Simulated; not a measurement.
# Mg2Si3: a trial structure relaxed, part 3 of 3

Aim: relax Mg2Si3 from this start, structure listed in a database for this formula (P-1, No. 2), and see where it ends.

DFT PBE, scalar-relativistic, plane waves, PAW. Earlier steps stand in the parts before.

## (4) Changing settings: n_extra_bands 32

input.yaml

```yaml
crystal:
  lattice:
    - [3.8393851717, -0.0321234186, -0.0108833666]
    - [-1.872671201, 5.9555426483, -0.0277060441]
    - [-1.9181859035, -2.3786768271, 8.4950126064]
  atoms:
    - { symbol: Mg, position: [0.8626102575, 0.7212593176, 0.5040156522] }
    - { symbol: Mg, position: [0.1373897425, 0.2787406824, 0.4959843478] }
    - { symbol: Mg, position: [0.1690082836, 0.9854475157, 0.8524545944] }
    - { symbol: Mg, position: [0.8309917164, 0.0145524843, 0.1475454056] }
    - { symbol: Si, position: [0.5072990199, 0.6099840222, 0.904435291] }
    - { symbol: Si, position: [0.4927009801, 0.3900159778, 0.095564709] }
    - { symbol: Si, position: [0.8608939493, 0.4879857707, 0.7339932774] }
    - { symbol: Si, position: [0.1391060507, 0.5120142293, 0.2660067226] }
    - { symbol: Si, position: [0.6032752881, 0.0619145726, 0.6443494528] }
    - { symbol: Si, position: [0.3967247119, 0.9380854274, 0.3556505472] }
basis:
  ecutwfc: 420
kpoints:
  mp_grid: { grid: [10, 8, 6] }
hamiltonian:
  xc: pbe
scf:
  occupations: { method: gaussian, width: 0.1 }
  n_extra_bands: 32
output:
  forces: true
  eigenvalues: true
  stress: true
```

The run is started by

```bash
> dft run input.yaml --threads 1 --pin off --max-ram 2560MiB --backend cpu --events-out ev --progress --plain --runs-dir out
```

The log of the run, shortened:

```text
Warning: RAYON_NUM_THREADS=1 ignored (pool sized by the plan → 1); use --threads N
scf.n_extra_bands = 32 over 32 filled bands (N_el = 64.0): the run solves 64 bands
[...]
Pseudopotentials: kind: paw
Pseudopotential: Mg, paw, valence charge 10, recommended cutoff 420 eV (normal), Mg.paw
Pseudopotential: Si, paw, valence charge 4, recommended cutoff 420 eV (normal), Si.paw
Functional definition: PBE
[...]
Crystal: 10 atoms, lattice volume = 193.305 Å³
[...]
  atom   5  Si     0.00035036     0.00381743     0.00118599
  atom   6  Si    -0.00035036    -0.00381743    -0.00118599
  atom   7  Si    -0.00016761     0.00376020     0.00485590
  atom   8  Si     0.00016761    -0.00376020    -0.00485590
[...]
--- Stress (GPa, compression-positive) ---
       -0.014383      -0.001956       0.000499
       -0.001956      -0.005014       0.000857
        0.000499       0.000857      -0.001711
  P = ⅓ Tr σ = -0.0070 GPa (-0.070 kbar)
--- Band table (eV; the first three rows and the last of 244) ---
[...]
```

Wall time 2.5 min (1 thread of Arm Neoverse V1, shared host); peak memory 1.9 GiB.

```
    run     ending  energy change  pressure (GPa)  gap (eV)  force (eV/Å)  cycles     time
 step 3  converged              0             0.0      0.00          0.01       -   12 min
variant  converged   0.0 meV/atom             0.0      0.00          0.01       7  2.5 min
```

Same state: the changed band count leaves the energy within 0.5 meV/atom.

## (5) Results

This closing draws on all 3 parts. Changes of volume or cell count from the first structure of part 1.

Formation energies count from the elements, computed with the same settings in runs not shown here.

| quantity | value |
| --- | --- |
| cell (conventional) | a = 11.880 Å, b = 3.840 Å, c = 9.169 Å, α = 90.00°, β = 112.42°, γ = 90.00° |
| space group | C2/m (No. 12) |
| volume | 19.33 Å³/atom |
| gap on the mesh | none (metal) |
| formation energy from the elements | +0.051 eV/atom |

In words: The structure ended in another space group than at the start: P-1 to C2/m. The formation energy of +0.05 eV/atom is positive, so the elements lie lower than this structure; another structure of the compound can lie lower.
